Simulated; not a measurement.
# C2H2F6OTi: one molecule under many settings, part 2 of 2

Gaussian basis; the settings change from run to run.

## Step 8: revPBE0/def2-SVPD

Options: charge -1, multiplicity 2, coordinates scaled by 1.05, finite nuclei.

The input, in.yaml:

```yaml
crystal:
  periodic: [false, false, false]
  atoms:
    - {symbol: F, position_ang: [1.047628, 1.357667, -1.160129]}
    - {symbol: C, position_ang: [-0.174880, 0.796102, -1.558488]}
    - {symbol: F, position_ang: [0.109055, -0.371926, -2.274837]}
    - {symbol: F, position_ang: [-0.809408, 1.697985, -2.423746]}
    - {symbol: C, position_ang: [-1.113259, 0.506515, -0.303837]}
    - {symbol: O, position_ang: [-0.459916, -0.388199, 0.633467]}
    - {symbol: Ti, position_ang: [0.897402, -1.122677, 1.647466]}
    - {symbol: F, position_ang: [2.256758, -1.702091, 0.560595]}
    - {symbol: F, position_ang: [1.546750, 0.155072, 2.796773]}
    - {symbol: F, position_ang: [0.222357, -2.533993, 2.612414]}
    - {symbol: H, position_ang: [-1.354725, 1.512694, 0.195605]}
    - {symbol: H, position_ang: [-2.086914, 0.034994, -0.689688]}
basis:
  gaussian: {orbitals: def2-SVPD, nuclear_model: gaussian}
total_charge: -1
magnetization: {spin_polarized: true, initial_magnetization: 1}
hamiltonian: {xc: {name: revPBE0}}
output: {forces: true}
```

On the command line:

```bash
> dft run in.yaml --threads 4 --pin off --events-out ev --progress --plain --max-ram 66560MiB --backend cpu
```

The program printed:

```text
Functional definition: revPBE0
  name "revPBE0"
  cite "Zhang & Yang, Phys. Rev. Lett. 80, 890 (1998) doi:10.1103/PhysRevLett.80.890"
  cite "Adamo & Barone, J. Chem. Phys. 110, 6158 (1999) doi:10.1063/1.478522"
  cite "Perdew, Burke & Ernzerhof, Phys. Rev. Lett. 77, 3865 (1996) doi:10.1103/PhysRevLett.77.3865"
  parameter a = 0.25
  parameter kappa = 1.245
  parameter beta = 0.06672455060314922
  exchange = (1 - a)*pbe_x(kappa = kappa, mu = beta*pi^2/3) + a*exact_x
  correlation = pbe_c(beta = beta)
2252 factors; their error is unknown
mean field evaluation 1: about -43540.3111 eV, gradient 4.8e1 eV
mean field evaluation 2: about -43515.5713 eV, gradient 1.0e2 eV
mean field evaluation 4: about -43548.1616 eV, gradient 4.6e0 eV
mean field evaluation 8: about -43548.2473 eV, gradient 3.4e-1 eV
mean field evaluation 16: about -43548.3998 eV, gradient 2.5e-2 eV
mean field evaluation 32: about -43548.4082 eV, gradient 1.0e-5 eV
mean field -43548.40820250 eV, -1600.3744832707 hartree, gradient 2.7e-6 eV, S^2 0.751811; 6 other end points of the search recorded, 0 dependent functions left out
the calculation of the forces begins
reference -43548.40826272 eV, -1600.3744854838 hartree; 50, 49 occupied and 201, 202 virtual orbitals, 2252 factors
Total energy: -43548.40826272 eV, -1600.3744854838 hartree
Atom 0 at     1.047628     1.357667    -1.160129 Å, force    -2.212761    -0.911140    -1.072196 eV/Å
Atom 1 at    -0.174880     0.796102    -1.558488 Å, force     0.242671    -0.292460     0.508864 eV/Å
Atom 2 at     0.109055    -0.371926    -2.274837 Å, force    -0.436075     2.270635     0.993643 eV/Å
Atom 3 at    -0.809408     1.697985    -2.423746 Å, force     1.169205    -1.251634     0.913202 eV/Å
Atom 4 at    -1.113259     0.506515    -0.303837 Å, force     1.438905    -1.215280     1.071481 eV/Å
Atom 5 at    -0.459916    -0.388199     0.633467 Å, force    -2.757554     2.554871    -2.688261 eV/Å
Atom 6 at     0.897402    -1.122677     1.647466 Å, force     0.422533    -0.147515     0.369142 eV/Å
Atom 7 at     2.256758    -1.702091     0.560595 Å, force     0.632737    -0.513483    -0.505790 eV/Å
Atom 8 at     1.546750     0.155072     2.796773 Å, force     0.130743     0.710318     0.492450 eV/Å
Atom 9 at     0.222357    -2.533993     2.612414 Å, force    -0.120165    -0.698261     0.313122 eV/Å
Atom 10 at    -1.354725     1.512694     0.195605 Å, force     0.331162    -1.082822    -0.704818 eV/Å
Atom 11 at    -2.086914     0.034994    -0.689688 Å, force     1.158600     0.576771     0.309160 eV/Å
Dipole moment:    -0.782721     0.728051    -0.950932 e Å
```

Wall time 81 s (4 threads of AMD EPYC 7R13, shared host); peak memory 2.4 GiB.

Largest force 4.621 eV/Å, ⟨S²⟩ 0.752.

## Step 9: B2PLYP/6-31G*

Options: charge +1, multiplicity 2, coordinates scaled by 0.96.

The input, in.yaml:

```yaml
crystal:
  periodic: [false, false, false]
  atoms:
    - {symbol: F, position_ang: [0.957832, 1.241296, -1.060689]}
    - {symbol: C, position_ang: [-0.159890, 0.727864, -1.424903]}
    - {symbol: F, position_ang: [0.099708, -0.340046, -2.079851]}
    - {symbol: F, position_ang: [-0.740030, 1.552444, -2.215997]}
    - {symbol: C, position_ang: [-1.017837, 0.463099, -0.277794]}
    - {symbol: O, position_ang: [-0.420494, -0.354924, 0.579170]}
    - {symbol: Ti, position_ang: [0.820481, -1.026447, 1.506254]}
    - {symbol: F, position_ang: [2.063322, -1.556198, 0.512544]}
    - {symbol: F, position_ang: [1.414171, 0.141781, 2.557050]}
    - {symbol: F, position_ang: [0.203298, -2.316793, 2.388493]}
    - {symbol: H, position_ang: [-1.238605, 1.383035, 0.178839]}
    - {symbol: H, position_ang: [-1.908036, 0.031994, -0.630571]}
basis:
  gaussian: {orbitals: "6-31G*"}
total_charge: 1
magnetization: {spin_polarized: true, initial_magnetization: 1}
hamiltonian: {xc: {name: B2PLYP}}
output: {forces: true}
```

The command is unchanged.

The program printed:

```text
Functional definition: B2PLYP
  name "B2PLYP"
  cite "Grimme, J. Chem. Phys. 124, 034108 (2006) doi:10.1063/1.2148954"
  cite "Becke, Phys. Rev. A 38, 3098 (1988) doi:10.1103/PhysRevA.38.3098"
  cite "Lee, Yang & Parr, Phys. Rev. B 37, 785 (1988) doi:10.1103/PhysRevB.37.785"
  parameter a = 0.53
  parameter c = 0.27
  exchange = (1 - a)*b88_x + a*exact_x
  correlation = (1 - c)*lyp_c + c*(mp2_os + mp2_ss)
1597 factors; integrals over basis functions are off by at most 9.9e-4 eV
mean field evaluation 1: about -43510.1637 eV, gradient 6.8e1 eV
mean field evaluation 2: about -43510.2087 eV, gradient 6.8e1 eV
mean field evaluation 4: about -43523.5485 eV, gradient 2.3e1 eV
mean field evaluation 8: about -43525.3453 eV, gradient 1.1e0 eV
mean field evaluation 16: about -43525.3691 eV, gradient 3.4e-2 eV
mean field evaluation 32: about -43525.3804 eV, gradient 1.7e-6 eV
mean field -43525.38038293 eV, -1599.5282265103 hartree, gradient 6.2e-8 eV, S^2 0.758520; 2 other end points of the search recorded, 0 dependent functions left out
14 core orbitals not correlated: weight in the atoms' cores, before any rotation towards them, 1.000 or more for the frozen orbitals, at most 0.000 for the correlated occupied ones
reference -43525.38059418 eV, -1599.5282342736 hartree; 35, 34 occupied and 126, 127 virtual orbitals, 1597 factors
second order -60.27473284 eV of doubles, -0.00000000 eV of singles
the calculation of the forces begins
Total energy: -43541.65477205 eV, -1600.1262992791 hartree
Atom 0 at     0.957832     1.241296    -1.060689 Å, force     1.575897     1.007680     1.766667 eV/Å
Atom 1 at    -0.159890     0.727864    -1.424903 Å, force     6.826433     2.352545    -8.008921 eV/Å
Atom 2 at     0.099708    -0.340046    -2.079851 Å, force    -0.604601    -2.427336    -0.266486 eV/Å
Atom 3 at    -0.740030     1.552444    -2.215997 Å, force    -1.993694     0.807579     0.180175 eV/Å
Atom 4 at    -1.017837     0.463099    -0.277794 Å, force   -11.758753    -2.436568    11.100296 eV/Å
Atom 5 at    -0.420494    -0.354924     0.579170 Å, force    -2.404539     1.799747    -5.906271 eV/Å
Atom 6 at     0.820481    -1.026447     1.506254 Å, force     3.260731    -2.196841     3.881100 eV/Å
Atom 7 at     2.063322    -1.556198     0.512544 Å, force     1.387130    -0.264310    -1.825795 eV/Å
Atom 8 at     1.414171     0.141781     2.557050 Å, force     0.843950     1.215770     1.483710 eV/Å
Atom 9 at     0.203298    -2.316793     2.388493 Å, force    -0.830863    -1.091404     1.174748 eV/Å
Atom 10 at    -1.238605     1.383035     0.178839 Å, force     2.762200     2.334982    -1.092065 eV/Å
Atom 11 at    -1.908036     0.031994    -0.630571 Å, force     0.936110    -1.101845    -2.487157 eV/Å
Dipole moment:    -0.744122     0.565045    -0.653615 e Å
```

Run time: 90 s. Hardware: 4 threads of AMD EPYC 7R13, shared host; peak memory 1.2 GiB.

Largest force 16.353 eV/Å, ⟨S²⟩ 0.759.

## Step 10: B3LYP/cc-pVTZ

Options: charge +1, multiplicity 2, restricted open-shell orbitals, D3(BJ) with three-body dispersion, high accuracy.

The input, in.yaml:

```yaml
crystal:
  periodic: [false, false, false]
  atoms:
    - {symbol: F, position_ang: [0.997741, 1.293017, -1.104885]}
    - {symbol: C, position_ang: [-0.166553, 0.758192, -1.484274]}
    - {symbol: F, position_ang: [0.103862, -0.354215, -2.166512]}
    - {symbol: F, position_ang: [-0.770864, 1.617129, -2.308330]}
    - {symbol: C, position_ang: [-1.060246, 0.482395, -0.289369]}
    - {symbol: O, position_ang: [-0.438015, -0.369713, 0.603302]}
    - {symbol: Ti, position_ang: [0.854668, -1.069216, 1.569015]}
    - {symbol: F, position_ang: [2.149294, -1.621039, 0.533900]}
    - {symbol: F, position_ang: [1.473095, 0.147688, 2.663594]}
    - {symbol: F, position_ang: [0.211769, -2.413326, 2.488014]}
    - {symbol: H, position_ang: [-1.290214, 1.440661, 0.186291]}
    - {symbol: H, position_ang: [-1.987537, 0.033327, -0.656845]}
basis:
  gaussian: {orbitals: cc-pVTZ}
total_charge: 1
magnetization: {spin_polarized: false, initial_magnetization: 1}
hamiltonian: {xc: {name: B3LYP}, dispersion: d3bjatm}
accuracy: high
```

On the command line:

```bash
> dft run in.yaml --threads 4 --pin off --events-out ev --progress --plain --max-ram 66560MiB --backend cuda --devices 0, --max-vram 37GiB
```

The program printed:

```text
Functional definition: B3LYP
  name "B3LYP"
  cite "Stephens, Devlin, Chabalowski & Frisch, J. Phys. Chem. 98, 11623 (1994) doi:10.1021/j100096a001"
  cite "Becke, Phys. Rev. A 38, 3098 (1988) doi:10.1103/PhysRevA.38.3098"
  cite "Lee, Yang & Parr, Phys. Rev. B 37, 785 (1988) doi:10.1103/PhysRevB.37.785"
  cite "Vosko, Wilk & Nusair, Can. J. Phys. 58, 1200 (1980) doi:10.1139/p80-159"
  parameter a0 = 0.2
  parameter ax = 0.72
  parameter ac = 0.81
  exchange = (1 - a0 - ax)*slater_x + ax*b88_x + a0*exact_x
  correlation = (1 - ac)*vwn_rpa_c + ac*lyp_c
6645 factors; integrals over basis functions are off by at most 2.0e-8 eV
mean field evaluation 1: about -43556.9589 eV, gradient 1.1e2 eV
mean field evaluation 2: about -43557.2033 eV, gradient 1.1e2 eV
mean field evaluation 4: about -43561.6019 eV, gradient 8.6e1 eV
mean field evaluation 8: about -43574.7505 eV, gradient 4.9e0 eV
mean field evaluation 16: about -43574.8320 eV, gradient 8.8e-2 eV
mean field evaluation 32: about -43574.8328 eV, gradient 1.7e-8 eV
mean field evaluation 64: about -43484.7413 eV, gradient 1.7e2 eV
mean field -43574.83280414 eV, -1601.3455694697 hartree, gradient 1.9e-8 eV, S^2 0.750000; 2 other end points of the search recorded, 0 dependent functions left out
reference -43574.83285844 eV, -1601.3455714650 hartree; 49, 48 occupied and 317, 318 virtual orbitals, 6645 factors
Total energy: -43575.28066422 eV, -1601.3620280240 hartree
```

It took 30 s on 1 × H100 (card shared with other runs) with 4 threads of AMD EPYC 7R13, shared host; peak host memory 1.8 GiB.

## Step 11: All runs side by side

| level | charge | multiplicity | geometry | functions | energy (eV) | time |
| --- | --- | --- | --- | --- | --- | --- |
| PBE0-DH/def2-mTZVPP | 0 | 1 | relaxed | 249 | -43557.869 | 47 s |
| B3LYP5/cc-pVTZ | 0 | 1 | relaxed | 366 | -43576.674 | 24 s |
| wB97M-V/cc-pVTZ-DK | 0 | 3 | relaxed | 366 | -43708.307 | 83 s |
| wB97X-V/cc-pVTZ-DK | 0 | 1 | relaxed | 366 | -43711.712 | 22 s |
| PBE-QIDH/def2-SVP | -1 | 2 | relaxed | 167 | -43521.904 | 42 s |
| wPBEh/def2-mTZVP | 0 | 1 | shaken | 215 | -43551.709 | 8.6 s |
| revPBE0/def2-SVPD | -1 | 2 | scaled | 251 | -43548.408 | 81 s |
| B2PLYP/6-31G* | 1 | 2 | scaled | 175 | -43541.655 | 90 s |
| B3LYP/cc-pVTZ | 1 | 2 | relaxed | 366 | -43575.281 | 30 s |

## Step 12: Summary of results

This closing draws on all 2 parts.

```
                                         quantity                    value
                                             runs                        9
                                         quickest  wPBEh/def2-mTZVP, 8.6 s
                                          slowest      B2PLYP/6-31G*, 90 s
spread of total energies, same state and geometry                 153.8 eV
                  dipole, same state and geometry           2.62 to 2.72 D
```

B2PLYP/6-31G* took 10 times as long as wPBEh/def2-mTZVP. The jobs differ in tasks and options as well as level. The totals spread over 154 eV; they can't be compared across methods or bases. Some of these runs are scalar-relativistic and others not, which shifts the totals of all-electron atoms past neon by eV; core potentials, where a basis has them, take the core out of the total altogether. At the PBE0-D4/def2-TZVP geometry and in the same state, runs without warnings or point charges leave forces up to 0.49 eV/Å (B3LYP5/cc-pVTZ), against 22.4 eV/Å where the atoms were moved. At that geometry and state the dipole changes by 4 % between the lowest and highest value.
